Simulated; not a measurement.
# MoC (triplet): PBE, BLYP, r2SCAN, B97M-V, PBE0, B3LYP over vertical spin and charge gaps, def2-QZVPP

How well do these functionals follow the top wave-function level for MoC (triplet) over vertical spin and charge gaps?

The runs use an electronic-structure code, Gaussian basis; def2-QZVPP, all electrons in the functionals.

The runs, in order: PBE, BLYP, r2SCAN, B97M-V, PBE0, B3LYP, at charge 0, triplet; charge 0, singlet; charge 0, quintet; charge 1, doublet; charge 1, quartet.

2 further runs of the same task are left out: 2 set aside as unsound or not needed.

## (1) The system

The geometry is a PBE0/def2-TZVP stationary point (not a proven minimum). No spin-orbit coupling is included. Elements past krypton take def2 core potentials.

2 atoms, charge 0, spin multiplicity 3.

Atoms are counted from 1 here; the program's logs count them from 0.

Bond lengths: Mo1–C2 1.654 Å.

No dispersion term is added; B97M-V holds VV10 nonlocal correlation. B3LYP takes the VWN-RPA correlation.

The geometry shown and the zero of energy belong to the point charge 0, triplet. The yardstick, UCCSD(T), and other wave-function levels (R restricted, U unrestricted, valence and pair active spaces) come from earlier runs.

## (2) PBE, charge 0, triplet

Input file in.yaml:

```yaml
crystal:
  periodic: [false, false, false]
  atoms:
    - {symbol: Mo, position_ang: [0.000000, 0.000000, 0.000000]}
    - {symbol: C, position_ang: [0.000000, 0.000000, 1.653600]}
basis:
  gaussian: {orbitals: "def2-QZVPP.json"}
magnetization: {spin_polarized: true, initial_magnetization: 2}
hamiltonian: {xc: {name: PBE}}
output: {orbitals: {seedname: orbitals}}
```

Launch:

```sh
dft run in.yaml --threads 2 --pin off --events-out ev --progress --plain --max-ram 15360MiB --backend cuda --devices 0, --max-vram 18GiB
```

The program printed, cut to the lines that bear on the results:

```text
Functional definition: PBE
  name "PBE"
  cite "Perdew, Burke & Ernzerhof, Phys. Rev. Lett. 77, 3865 (1996) doi:10.1103/PhysRevLett.77.3865"
  parent pbe
[...]
551 factors; their error is unknown
[...]
mean field -2887.84367789 eV, -106.1262977118 hartree, gradient 5.2e-6 eV, S^2 2.266470; 7 other end points of the search recorded, 0 dependent functions left out
reference -2887.84372334 eV, -106.1262993821 hartree; 11, 9 occupied and 127, 129 virtual orbitals, 551 factors
Total energy: -2887.84372334 eV, -106.1262993821 hartree
```

Wall time 4.8 s (1 × H100 (card shared with other runs) with 2 threads of AMD EPYC 7R13, shared host); peak host memory 0.8 GiB.

From the report: ⟨S²⟩ of the determinant 2.266 (pure triplet: 2.00).

## (3) PBE, charge 0, singlet

in.yaml: that of step 2 with these lines changed.

```diff
@@ -7,3 +7,3 @@
   gaussian: {orbitals: "def2-QZVPP.json"}
-magnetization: {spin_polarized: true, initial_magnetization: 2}
+magnetization: {spin_polarized: true, initial_magnetization: 0}
 hamiltonian: {xc: {name: PBE}}
```

Same command.

The program printed, cut to the lines that bear on the results:

```text
Functional definition: PBE
  name "PBE"
  cite "Perdew, Burke & Ernzerhof, Phys. Rev. Lett. 77, 3865 (1996) doi:10.1103/PhysRevLett.77.3865"
  parent pbe
[...]
551 factors; their error is unknown
[...]
mean field -2887.44970730 eV, -106.1118195597 hartree, gradient 3.8e-6 eV, S^2 1.016554; 15 other end points of the search recorded, 0 dependent functions left out
reference -2887.44975502 eV, -106.1118213132 hartree; 10, 10 occupied and 128, 128 virtual orbitals, 551 factors
Total energy: -2887.44975502 eV, -106.1118213132 hartree
```

Run time: 40 s. Hardware: 1 × H100 (card shared with other runs) with 2 threads of AMD EPYC 7R13, shared host; peak host memory 0.81 GiB.

From the report: ⟨S²⟩ of the determinant 1.017 (pure singlet: 0.00). The determinant is far from a pure spin state, so its energy mixes those of several spin states (harmless only where they are near-degenerate, as at dissociation).

From charge 0, triplet: +9.1 kcal/mol.

## (4) PBE, charge 0, quintet

in.yaml: that of step 3 with these lines changed.

```diff
@@ -7,3 +7,3 @@
   gaussian: {orbitals: "def2-QZVPP.json"}
-magnetization: {spin_polarized: true, initial_magnetization: 0}
+magnetization: {spin_polarized: true, initial_magnetization: 4}
 hamiltonian: {xc: {name: PBE}}
```

The command is unchanged.

The program printed, cut to the lines that bear on the results:

```text
Functional definition: PBE
  name "PBE"
  cite "Perdew, Burke & Ernzerhof, Phys. Rev. Lett. 77, 3865 (1996) doi:10.1103/PhysRevLett.77.3865"
  parent pbe
[...]
551 factors; their error is unknown
[...]
mean field -2887.07269798 eV, -106.0979647225 hartree, gradient 2.1e-5 eV, S^2 6.029654; 4 other end points of the search recorded, 0 dependent functions left out
reference -2887.07274143 eV, -106.0979663195 hartree; 12, 8 occupied and 126, 130 virtual orbitals, 551 factors
Total energy: -2887.07274143 eV, -106.0979663195 hartree
```

Wall time 2 s (1 × H100 (card shared with other runs) with 2 threads of AMD EPYC 7R13, shared host); peak host memory 0.79 GiB.

From the report: ⟨S²⟩ of the determinant 6.030 (pure quintet: 6.00).

From charge 0, triplet: +17.8 kcal/mol.

## (5) PBE, charge 1, doublet

in.yaml: that of step 4 with these lines changed.

```diff
@@ -7,3 +7,4 @@
   gaussian: {orbitals: "def2-QZVPP.json"}
-magnetization: {spin_polarized: true, initial_magnetization: 4}
+total_charge: 1
+magnetization: {spin_polarized: true, initial_magnetization: 1}
 hamiltonian: {xc: {name: PBE}}
```

Same command.

The program printed, cut to the lines that bear on the results:

```text
Functional definition: PBE
  name "PBE"
  cite "Perdew, Burke & Ernzerhof, Phys. Rev. Lett. 77, 3865 (1996) doi:10.1103/PhysRevLett.77.3865"
  parent pbe
[...]
551 factors; their error is unknown
[...]
mean field -2879.95322763 eV, -105.8363290129 hartree, gradient 3.2e-6 eV, S^2 0.808598; 10 other end points of the search recorded, 0 dependent functions left out
reference -2879.95326616 eV, -105.8363304291 hartree; 10, 9 occupied and 128, 129 virtual orbitals, 551 factors
Total energy: -2879.95326616 eV, -105.8363304291 hartree
```

Run time: 6 s. Hardware: 1 × H100 (card shared with other runs) with 2 threads of AMD EPYC 7R13, shared host; peak host memory 0.81 GiB.

From the report: ⟨S²⟩ of the determinant 0.809 (pure doublet: 0.75).

From charge 0, triplet: +182.0 kcal/mol.

## (6) PBE, charge 1, quartet

in.yaml: that of step 5 with these lines changed.

```diff
@@ -8,3 +8,3 @@
 total_charge: 1
-magnetization: {spin_polarized: true, initial_magnetization: 1}
+magnetization: {spin_polarized: true, initial_magnetization: 3}
 hamiltonian: {xc: {name: PBE}}
```

Launched as before.

The program printed, cut to the lines that bear on the results:

```text
Functional definition: PBE
  name "PBE"
  cite "Perdew, Burke & Ernzerhof, Phys. Rev. Lett. 77, 3865 (1996) doi:10.1103/PhysRevLett.77.3865"
  parent pbe
[...]
551 factors; their error is unknown
[...]
mean field -2879.59701356 eV, -105.8232383875 hartree, gradient 3.1e-5 eV, S^2 3.770376; 6 other end points of the search recorded, 0 dependent functions left out
reference -2879.59705165 eV, -105.8232397871 hartree; 11, 8 occupied and 127, 130 virtual orbitals, 551 factors
Total energy: -2879.59705165 eV, -105.8232397871 hartree
```

Run time: 3.1 s. Hardware: 1 × H100 (card shared with other runs) with 2 threads of AMD EPYC 7R13, shared host; peak host memory 0.8 GiB.

From the report: ⟨S²⟩ of the determinant 3.770 (pure quartet: 3.75).

From charge 0, triplet: +190.2 kcal/mol.

## (7) BLYP, charge 0, triplet

Input file in.yaml:

```yaml
crystal:
  periodic: [false, false, false]
  atoms:
    - {symbol: Mo, position_ang: [0.000000, 0.000000, 0.000000]}
    - {symbol: C, position_ang: [0.000000, 0.000000, 1.653600]}
basis:
  gaussian: {orbitals: "def2-QZVPP.json"}
magnetization: {spin_polarized: true, initial_magnetization: 2}
hamiltonian: {xc: {name: BLYP}}
```

The command is unchanged.

The program printed, cut to the lines that bear on the results:

```text
Functional definition: BLYP
  name "BLYP"
  cite "Becke, Phys. Rev. A 38, 3098 (1988) doi:10.1103/PhysRevA.38.3098"
  cite "Lee, Yang & Parr, Phys. Rev. B 37, 785 (1988) doi:10.1103/PhysRevB.37.785"
[...]
551 factors; their error is unknown
[...]
mean field -2887.65368741 eV, -106.1193156904 hartree, gradient 5.0e-6 eV, S^2 2.217695; 7 other end points of the search recorded, 0 dependent functions left out
reference -2887.65394835 eV, -106.1193252796 hartree; 11, 9 occupied and 127, 129 virtual orbitals, 551 factors
Total energy: -2887.65394835 eV, -106.1193252796 hartree
```

It took 5.5 s on 1 × H100 (card shared with other runs) with 2 threads of AMD EPYC 7R13, shared host; peak host memory 0.79 GiB.

From the report: ⟨S²⟩ of the determinant 2.218 (pure triplet: 2.00).

## (8) BLYP, charge 0, singlet

in.yaml: that of step 7 with these lines changed.

```diff
@@ -7,3 +7,3 @@
   gaussian: {orbitals: "def2-QZVPP.json"}
-magnetization: {spin_polarized: true, initial_magnetization: 2}
+magnetization: {spin_polarized: true, initial_magnetization: 0}
 hamiltonian: {xc: {name: BLYP}}
```

The command is unchanged.

The program printed, cut to the lines that bear on the results:

```text
Functional definition: BLYP
  name "BLYP"
  cite "Becke, Phys. Rev. A 38, 3098 (1988) doi:10.1103/PhysRevA.38.3098"
  cite "Lee, Yang & Parr, Phys. Rev. B 37, 785 (1988) doi:10.1103/PhysRevB.37.785"
[...]
551 factors; their error is unknown
[...]
mean field -2887.38052685 eV, -106.1092772251 hartree, gradient 9.4e-6 eV, S^2 1.012208; 15 other end points of the search recorded, 0 dependent functions left out
reference -2887.38078634 eV, -106.1092867610 hartree; 10, 10 occupied and 128, 128 virtual orbitals, 551 factors
Total energy: -2887.38078634 eV, -106.1092867610 hartree
```

Wall time 16 s (1 × H100 (card shared with other runs) with 2 threads of AMD EPYC 7R13, shared host); peak host memory 0.8 GiB.

From the report: ⟨S²⟩ of the determinant 1.012 (pure singlet: 0.00). The determinant is far from a pure spin state, so its energy mixes those of several spin states (harmless only where they are near-degenerate, as at dissociation).

From charge 0, triplet: +6.3 kcal/mol.

## (9) BLYP, charge 0, quintet

in.yaml: that of step 8 with these lines changed.

```diff
@@ -7,3 +7,3 @@
   gaussian: {orbitals: "def2-QZVPP.json"}
-magnetization: {spin_polarized: true, initial_magnetization: 0}
+magnetization: {spin_polarized: true, initial_magnetization: 4}
 hamiltonian: {xc: {name: BLYP}}
```

Launched as before.

The program printed, cut to the lines that bear on the results:

```text
Functional definition: BLYP
  name "BLYP"
  cite "Becke, Phys. Rev. A 38, 3098 (1988) doi:10.1103/PhysRevA.38.3098"
  cite "Lee, Yang & Parr, Phys. Rev. B 37, 785 (1988) doi:10.1103/PhysRevB.37.785"
[...]
551 factors; their error is unknown
[...]
mean field -2886.80931143 eV, -106.0882854456 hartree, gradient 2.7e-5 eV, S^2 6.019971; 4 other end points of the search recorded, 0 dependent functions left out
reference -2886.80955839 eV, -106.0882945210 hartree; 12, 8 occupied and 126, 130 virtual orbitals, 551 factors
Total energy: -2886.80955839 eV, -106.0882945210 hartree
```

Wall time 2.1 s (1 × H100 (card shared with other runs) with 2 threads of AMD EPYC 7R13, shared host); peak host memory 0.8 GiB.

From the report: ⟨S²⟩ of the determinant 6.020 (pure quintet: 6.00).

From charge 0, triplet: +19.5 kcal/mol.

## (10) BLYP, charge 1, doublet

in.yaml: that of step 9 with these lines changed.

```diff
@@ -7,3 +7,4 @@
   gaussian: {orbitals: "def2-QZVPP.json"}
-magnetization: {spin_polarized: true, initial_magnetization: 4}
+total_charge: 1
+magnetization: {spin_polarized: true, initial_magnetization: 1}
 hamiltonian: {xc: {name: BLYP}}
```

Launched as before.

The program printed, cut to the lines that bear on the results:

```text
Functional definition: BLYP
  name "BLYP"
  cite "Becke, Phys. Rev. A 38, 3098 (1988) doi:10.1103/PhysRevA.38.3098"
  cite "Lee, Yang & Parr, Phys. Rev. B 37, 785 (1988) doi:10.1103/PhysRevB.37.785"
[...]
551 factors; their error is unknown
[...]
mean field -2879.96610119 eV, -105.8368021076 hartree, gradient 2.9e-6 eV, S^2 0.794732; 13 other end points of the search recorded, 0 dependent functions left out
reference -2879.96636039 eV, -105.8368116330 hartree; 10, 9 occupied and 128, 129 virtual orbitals, 551 factors
Total energy: -2879.96636039 eV, -105.8368116330 hartree
```

Run time: 12 s. Hardware: 1 × H100 (card shared with other runs) with 2 threads of AMD EPYC 7R13, shared host; peak host memory 0.8 GiB.

From the report: ⟨S²⟩ of the determinant 0.795 (pure doublet: 0.75).

From charge 0, triplet: +177.3 kcal/mol.

## (11) BLYP, charge 1, quartet

in.yaml: that of step 10 with these lines changed.

```diff
@@ -8,3 +8,3 @@
 total_charge: 1
-magnetization: {spin_polarized: true, initial_magnetization: 1}
+magnetization: {spin_polarized: true, initial_magnetization: 3}
 hamiltonian: {xc: {name: BLYP}}
```

The command is unchanged.

The program printed, cut to the lines that bear on the results:

```text
Functional definition: BLYP
  name "BLYP"
  cite "Becke, Phys. Rev. A 38, 3098 (1988) doi:10.1103/PhysRevA.38.3098"
  cite "Lee, Yang & Parr, Phys. Rev. B 37, 785 (1988) doi:10.1103/PhysRevB.37.785"
[...]
551 factors; their error is unknown
[...]
mean field -2879.48322939 eV, -105.8190568961 hartree, gradient 6.3e-6 eV, S^2 3.765255; 10 other end points of the search recorded, 0 dependent functions left out
reference -2879.48348356 eV, -105.8190662368 hartree; 11, 8 occupied and 127, 130 virtual orbitals, 551 factors
Total energy: -2879.48348356 eV, -105.8190662368 hartree
```

Wall time 4.8 s (1 × H100 (card shared with other runs) with 2 threads of AMD EPYC 7R13, shared host); peak host memory 0.8 GiB.

From the report: ⟨S²⟩ of the determinant 3.765 (pure quartet: 3.75).

From charge 0, triplet: +188.4 kcal/mol.

## (12) r2SCAN, charge 0, triplet

Input file in.yaml:

```yaml
crystal:
  periodic: [false, false, false]
  atoms:
    - {symbol: Mo, position_ang: [0.000000, 0.000000, 0.000000]}
    - {symbol: C, position_ang: [0.000000, 0.000000, 1.653600]}
basis:
  gaussian: {orbitals: "def2-QZVPP.json"}
magnetization: {spin_polarized: true, initial_magnetization: 2}
hamiltonian: {xc: {name: r2SCAN}}
```

Same command.

The program printed, cut to the lines that bear on the results:

```text
Functional definition: r2SCAN
  name "r2SCAN"
  cite "Furness, Kaplan, Ning, Perdew & Sun, J. Phys. Chem. Lett. 11, 8208 (2020) doi:10.1021/acs.jpclett.0c02405"
  cite "Furness, Kaplan, Ning, Perdew & Sun, J. Phys. Chem. Lett. 11, 9248 (2020) doi:10.1021/acs.jpclett.0c03077"
  parent r2scan
[...]
551 factors; their error is unknown
[...]
mean field -2888.57340934 eV, -106.1531148478 hartree, gradient 7.5e-6 eV, S^2 2.483282; 9 other end points of the search recorded, 0 dependent functions left out
reference -2888.57343010 eV, -106.1531156107 hartree; 11, 9 occupied and 127, 129 virtual orbitals, 551 factors
Total energy: -2888.57343010 eV, -106.1531156107 hartree
```

Wall time 6.5 s (1 × H100 (card shared with other runs) with 2 threads of AMD EPYC 7R13, shared host); peak host memory 0.84 GiB.

From the report: ⟨S²⟩ of the determinant 2.483 (pure triplet: 2.00).

## (13) r2SCAN, charge 0, singlet

in.yaml: that of step 12 with these lines changed.

```diff
@@ -7,3 +7,3 @@
   gaussian: {orbitals: "def2-QZVPP.json"}
-magnetization: {spin_polarized: true, initial_magnetization: 2}
+magnetization: {spin_polarized: true, initial_magnetization: 0}
 hamiltonian: {xc: {name: r2SCAN}}
```

Same command.

The program printed, cut to the lines that bear on the results:

```text
Functional definition: r2SCAN
  name "r2SCAN"
  cite "Furness, Kaplan, Ning, Perdew & Sun, J. Phys. Chem. Lett. 11, 8208 (2020) doi:10.1021/acs.jpclett.0c02405"
  cite "Furness, Kaplan, Ning, Perdew & Sun, J. Phys. Chem. Lett. 11, 9248 (2020) doi:10.1021/acs.jpclett.0c03077"
  parent r2scan
[...]
551 factors; their error is unknown
[...]
mean field -2888.18090108 eV, -106.1386904353 hartree, gradient 1.6e-6 eV, S^2 1.054627; 16 other end points of the search recorded, 0 dependent functions left out
reference -2888.18092561 eV, -106.1386913369 hartree; 10, 10 occupied and 128, 128 virtual orbitals, 551 factors
Total energy: -2888.18092561 eV, -106.1386913369 hartree
```

Wall time 19 s (1 × H100 (card shared with other runs) with 2 threads of AMD EPYC 7R13, shared host); peak host memory 0.84 GiB.

From the report: ⟨S²⟩ of the determinant 1.055 (pure singlet: 0.00). The determinant is far from a pure spin state, so its energy mixes those of several spin states (harmless only where they are near-degenerate, as at dissociation).

From charge 0, triplet: +9.1 kcal/mol.

(Continued in part 2 of 3.)
